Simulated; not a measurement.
# Cs2NaScCl6: normal modes

The task, for Cs2NaScCl6: relax the cell and get the zone-centre phonons.

Method: DFT PBEsol, scalar-relativistic, plane waves, PAW.

2 further runs of the same task are left out: 2 that didn't finish.

**1. The starting structure**

Symmetry: Fm-3m, No. 225, cubic system. Conventional cell: a = 10.665 Å, b = 10.665 Å, c = 10.665 Å, α = 90.00°, β = 90.00°, γ = 90.00°. Cs (site symmetry -43m) has 12 Cl at 3.77 Å as nearest neighbours. Around Na (site symmetry m-3m) lie 6 Cl at 2.82 Å. Sc (site symmetry m-3m) is surrounded by 6 Cl at 2.51 Å. Cl (site symmetry 4mm) has 1 Sc at 2.51 Å and 1 Na at 2.82 Å as nearest neighbours.

As a file:

```cif
data_structure
_symmetry_space_group_name_H-M 'P 1'
_symmetry_Int_Tables_number 1
_cell_length_a 7.5413
_cell_length_b 7.5413
_cell_length_c 7.5413
_cell_angle_alpha 60.000
_cell_angle_beta 60.000
_cell_angle_gamma 60.000
_cell_volume 303.26
loop_
_atom_site_label
_atom_site_type_symbol
_atom_site_fract_x
_atom_site_fract_y
_atom_site_fract_z
_atom_site_occupancy
Cs1 Cs 0.75000 0.75000 0.75000 1
Cs2 Cs 0.25000 0.25000 0.25000 1
Na1 Na 0.50000 0.50000 0.50000 1
Sc1 Sc 0.00000 0.00000 0.00000 1
Cl1 Cl 0.76473 0.23527 0.23527 1
Cl2 Cl 0.23527 0.23527 0.76473 1
Cl3 Cl 0.23527 0.76473 0.76473 1
Cl4 Cl 0.23527 0.76473 0.23527 1
Cl5 Cl 0.76473 0.23527 0.76473 1
Cl6 Cl 0.76473 0.76473 0.23527 1
```

The structure comes from the Materials Project (structure only).

**2. Probe: one point at the start**

input.yaml

```yaml
crystal:
  lattice:
    - [0.0, 5.332471, 5.332471]
    - [5.332471, 0.0, 5.332471]
    - [5.332471, 5.332471, 0.0]
  atoms:
    - { symbol: Cs, position: [0.75, 0.75, 0.75] }
    - { symbol: Cs, position: [0.25, 0.25, 0.25] }
    - { symbol: Na, position: [0.5, 0.5, 0.5] }
    - { symbol: Sc, position: [0.0, 0.0, 0.0] }
    - { symbol: Cl, position: [0.764732, 0.235268, 0.235268] }
    - { symbol: Cl, position: [0.235268, 0.235268, 0.764732] }
    - { symbol: Cl, position: [0.235268, 0.764732, 0.764732] }
    - { symbol: Cl, position: [0.235268, 0.764732, 0.235268] }
    - { symbol: Cl, position: [0.764732, 0.235268, 0.764732] }
    - { symbol: Cl, position: [0.764732, 0.764732, 0.235268] }
basis:
  ecutwfc: 420
kpoints:
  mp_grid: { grid: [4, 4, 4] }
hamiltonian:
  xc: pbesol
scf:
  occupations: { method: gaussian, width: 0.1 }
output:
  forces: true
  stress: true
  eigenvalues: true
```

Run with:

```bash
dft run input.yaml --threads 2 --pin off --max-ram 5120MiB --backend cpu --events-out ev --progress --plain --runs-dir out
```

Log:

```text
Warning: RAYON_NUM_THREADS=2 ignored (pool sized by the plan → 2); use --threads N
Engine: dft, x86_64-unknown-linux-gnu
Pseudopotentials: kind: paw
Pseudopotential: Cs, paw, valence charge 9, recommended cutoff 420 eV (normal), Cs.paw
Pseudopotential: Na, paw, valence charge 9, recommended cutoff 420 eV (normal), Na.paw
Pseudopotential: Sc, paw, valence charge 11, recommended cutoff 420 eV (normal), Sc.paw
Pseudopotential: Cl, paw, valence charge 7, recommended cutoff 420 eV (normal), Cl.paw
Functional definition: PBEsol
  exchange = pbesol_x
  correlation = pbesol_c
Crystal: 10 atoms, lattice volume = 303.260 Å³
Basis set: ecut = 420 eV, 5961 PW (Γ), exchange–correlation on 108×108×108 points (8 copies of the dense FFT grid, shifted against one another)
Bands: 50, of which v1, the nominal top of the filled ones, is band 40 counted from 1 (39 counted from 0)
Symmetry: 48 space group operations
Space group: Fm-3m (ITA 225), of the structure as read, at distance tolerance 6.7e-5 Å
k-points: 8 of 64
Non-local potential: Cs, projectors of the file, l = 0: 3, l = 1: 2, l = 2: 2, l = 3: 2
Non-local potential: Na, projectors of the file, l = 0: 3, l = 1: 2, l = 2: 1
Non-local potential: Sc, projectors of the file, l = 0: 3, l = 1: 2, l = 2: 3, l = 3: 1
Non-local potential: Cl, projectors of the file, l = 0: 2, l = 1: 2, l = 2: 2
PAW form: soft (Blöchl's): semilocal exchange-correlation on the pseudo side does not see the compensation charge
PAW frozen core: Cs, regenerated for the run's functional, and the local potential with it (the file was generated under x = pbe(κ = 0.804, μ = 0.2195149727645171), c = pbe(β = 0.06672455060314922))
PAW frozen core: Na, regenerated for the run's functional, and the local potential with it (the file was generated under x = pbe(κ = 0.804, μ = 0.2195149727645171), c = pbe(β = 0.06672455060314922))
PAW frozen core: Sc, regenerated for the run's functional, and the local potential with it (the file was generated under x = pbe(κ = 0.804, μ = 0.2195149727645171), c = pbe(β = 0.06672455060314922))
PAW frozen core: Cl, regenerated for the run's functional, and the local potential with it (the file was generated under x = pbe(κ = 0.804, μ = 0.2195149727645171), c = pbe(β = 0.06672455060314922))
PAW one-centre angular grid: Cs, 194 points (default); XC on 64 Gauss nodes
PAW one-centre angular grid: Na, 110 points (default); XC on 64 Gauss nodes
PAW one-centre angular grid: Sc, 590 points (default); XC on 64 Gauss nodes
PAW one-centre angular grid: Cl, 110 points (default); XC on 64 Gauss nodes
Initial density: superposition of atomic densities (neutral atoms: chi_scale 0, normalization atom), corrected by the library's trained network
Initial wavefunctions: pseudopotential atomic-orbital guess
Functional: x = pbesol(κ = 0.804, μ = 0.12345679012345678), c = pbesol(β = 0.046)
SCF iter   1: F=—  HF=-21144.541060 eV  |F-HF|=—  |Δ(HF+E_count)|=         —  Δρ=3.32e-3  dr2=4.99e-2  ethr=1.77e-3  ⟨swp⟩=10.5  Hψ=1968  notcnv=0  defer=1
preconditioner: auto → Resta (q_TF=auto, 2.185 Å⁻¹)  ε∞=3.6  [insulator: Δε(μ)=3.789 eV  Ē_g=10.212 eV  σ=0.100 eV  W_gap=1.00  n_scr=58 (ndim 8)  ℏωp=16.5 eV  f_vac=0.034  D(μ)=0.00/eV (n_scr^D=0)  ε∞_Penn≈3.6]
SCF iter   2: F=—  HF=-21144.527524 eV  |F-HF|=—  |Δ(HF+E_count)|=   1.35e-2  Δρ=1.27e-3  dr2=5.91e-3  ethr=6.23e-5  ⟨swp⟩=2.0  Hψ=573  notcnv=0  defer=1
SCF iter   3: F=—  HF=-21144.526578 eV  |F-HF|=—  |Δ(HF+E_count)|=   9.45e-4  Δρ=4.68e-4  dr2=7.96e-4  ethr=7.39e-6  ⟨swp⟩=2.0  Hψ=648  notcnv=0
automatic band count: iteration 3 solves 48 bands in place of 50: the levels show a gap, and the empty bands left out lie too high to hold charge; the band table lists the bands solved (type scf.n_extra_bands for more)
SCF iter   4: F=—  HF=-21144.526673 eV  |F-HF|=—  |Δ(HF+E_count)|=   9.43e-5  Δρ=1.67e-4  dr2=7.95e-5  ethr=9.95e-7  ⟨swp⟩=2.0  Hψ=507  notcnv=0
SCF iter   5: F=—  HF=-21144.526670 eV  |F-HF|=—  |Δ(HF+E_count)|=   2.30e-6  Δρ=2.77e-5  dr2=2.24e-6  ethr=9.94e-8  ⟨swp⟩=2.1  Hψ=561  notcnv=0
SCF iter   6: F=—  HF=-21144.526676 eV  |F-HF|=—  |Δ(HF+E_count)|=   5.11e-6  Δρ=9.82e-6  dr2=2.56e-7  ethr=2.81e-9  ⟨swp⟩=2.0  Hψ=683  notcnv=0
SCF iter   7: F=-21144.526676 eV  HF=-21144.526676 eV  |F-HF|=2.81e-8  |Δ(HF+E_count)|=   2.73e-7  Δρ=2.13e-6  dr2=2.28e-8  ethr=1.25e-10  ⟨swp⟩=10.9  Hψ=1729  notcnv=0
SCF 1 converged in 7 iterations: F = -21144.526676 eV  dr2 = 2.28e-8
SCF converged after 7 iterations
Free energy (F): -21144.526676 eV
Harris-Foulkes:  -21144.526676 eV  (|F-HF|=2.81e-8)
Internal energy: -21144.526676 eV  (E = F + TS)
E sigma→0 (E₀):  -21144.526676 eV
Fermi energy:    3.848275 eV
--- Per-component energies (eV) ---
  E_band       = -667.425260
  E_kinetic    = 1630.504447
  E_local      = -4732.365151  (includes V_loc(G=0)·N_el)
  E_nonlocal   = 431.105005
  E_hartree    = 1671.900560
  E_xc         = -1124.559948
  E_vxc        = -1160.713028  (∫ρ·V_xc dr)
  E_paw        = -15001.728745  (= ΣΔE_a)
  E_vpaw       = -179.760473  (= ΣTr[D̂ρ^β])
  E_aug_tail   = 0.000549  (compensation charges beyond the density's cutoff)
  E_ewald      = -4020.326026
  E_core_change = 0.942632  (= ΣΔE_core)
  E_smearing   = -0.000000  (= −TS)
  E_closure    = 0.000000  (closes the sum)
  Σ components = -21144.526676   (vs F -21144.526676, Δ=0.00e0)
--- Forces (eV/Å), atoms counted from 1 ---
  atom   1  Cs     0.00000000    -0.00000000    -0.00000000
  atom   2  Cs     0.00000000     0.00000000    -0.00000000
  atom   3  Na     0.00000000    -0.00000000    -0.00000000
  atom   4  Sc    -0.00000000     0.00000000    -0.00000000
  atom   5  Cl    -0.16318245    -0.00000000    -0.00000000
  atom   6  Cl    -0.00000000     0.00000000    -0.16318245
  atom   7  Cl     0.16318245     0.00000000    -0.00000000
  atom   8  Cl     0.00000000    -0.16318245     0.00000000
  atom   9  Cl    -0.00000000     0.16318245     0.00000000
  atom  10  Cl     0.00000000    -0.00000000     0.16318245
  max |Σ_I F_I| component: 2.78e-17 eV/Å
--- Stress (GPa, compression-positive) ---
       -1.554514      -0.000000      -0.000000
        0.000000      -1.554514       0.000000
        0.000000       0.000000      -1.554514
  P = ⅓ Tr σ = -1.5545 GPa (-15.545 kbar)
--- Band table (eV; the first three rows and the last of 8) ---
  k-point 0: bands = ["-47.2685", "-46.1390", "-24.8314", "-24.8314", "-24.8314", "-19.3535", "-19.3535", "-19.3535", "-17.0190", "-17.0052", "-11.1312", "-10.7067", "-10.7067", "-10.7067", "-10.6589", "-10.6589", "-3.9727", "-3.9727", "-3.9727", "-3.8512", "-3.8512", "-3.8512", "-1.0896", "0.0904", "0.0904", "0.0904", "0.3627", "0.3627", "0.3731", "0.3731", "0.3731", "1.3218", "1.3218", "1.3218", "1.6701", "1.6701", "1.6701", "1.9121", "1.9121", "1.9121", "5.7956", "5.7956", "5.7956", "7.2441", "7.4884", "7.4884", "8.2363", "8.2363"]
  k-point 1: bands = ["-47.2685", "-46.1390", "-24.8314", "-24.8314", "-24.8314", "-19.3535", "-19.3535", "-19.3535", "-17.0165", "-17.0068", "-11.1015", "-10.7534", "-10.7019", "-10.7019", "-10.6658", "-10.6658", "-3.9384", "-3.9384", "-3.8936", "-3.8510", "-3.8510", "-3.8111", "-0.9215", "-0.0696", "0.1039", "0.1039", "0.2863", "0.3868", "0.3868", "0.4167", "0.4167", "1.1926", "1.1926", "1.2971", "1.3856", "1.6268", "1.6268", "1.7836", "1.7836", "1.8342", "5.8330", "5.8643", "5.8643", "7.3755", "7.3755", "7.8086", "8.6233", "8.6233"]
  k-point 2: bands = ["-47.2685", "-46.1390", "-24.8314", "-24.8314", "-24.8314", "-19.3535", "-19.3535", "-19.3535", "-17.0113", "-17.0112", "-11.0613", "-10.8104", "-10.6938", "-10.6938", "-10.6760", "-10.6760", "-3.8827", "-3.8827", "-3.8716", "-3.8716", "-3.7938", "-3.7864", "-0.6847", "-0.2703", "0.1206", "0.1206", "0.2515", "0.4237", "0.4237", "0.4611", "0.4611", "0.8682", "1.0533", "1.0533", "1.4854", "1.5907", "1.5907", "1.6510", "1.6510", "1.7206", "5.8630", "5.9222", "5.9222", "7.3000", "7.3000", "8.6339", "8.8038", "9.3563"]
  k-point 7: bands = ["-47.2685", "-46.1390", "-24.8314", "-24.8314", "-24.8314", "-19.3535", "-19.3535", "-19.3535", "-17.0110", "-17.0110", "-11.0461", "-10.8047", "-10.7141", "-10.7141", "-10.6789", "-10.6669", "-3.8465", "-3.8448", "-3.8448", "-3.8369", "-3.7969", "-3.7896", "-0.5393", "-0.3150", "0.1953", "0.1953", "0.2109", "0.2565", "0.2565", "0.3784", "0.5414", "1.1258", "1.1258", "1.2462", "1.2606", "1.2606", "1.3928", "1.4081", "1.7017", "1.7017", "5.9109", "5.9109", "6.0435", "6.9034", "7.3516", "9.5126", "9.5126", "9.6763"]
```

Run time: 4.8 s. Hardware: 2 threads of Intel Xeon Platinum 8488C (Sapphire Rapids), shared host; peak memory 0.78 GiB.

The probe gives pressure -1.6 GPa, largest force 0.16 eV/Å, gap on this mesh 3.87 eV.

[end of part 1 of 4]
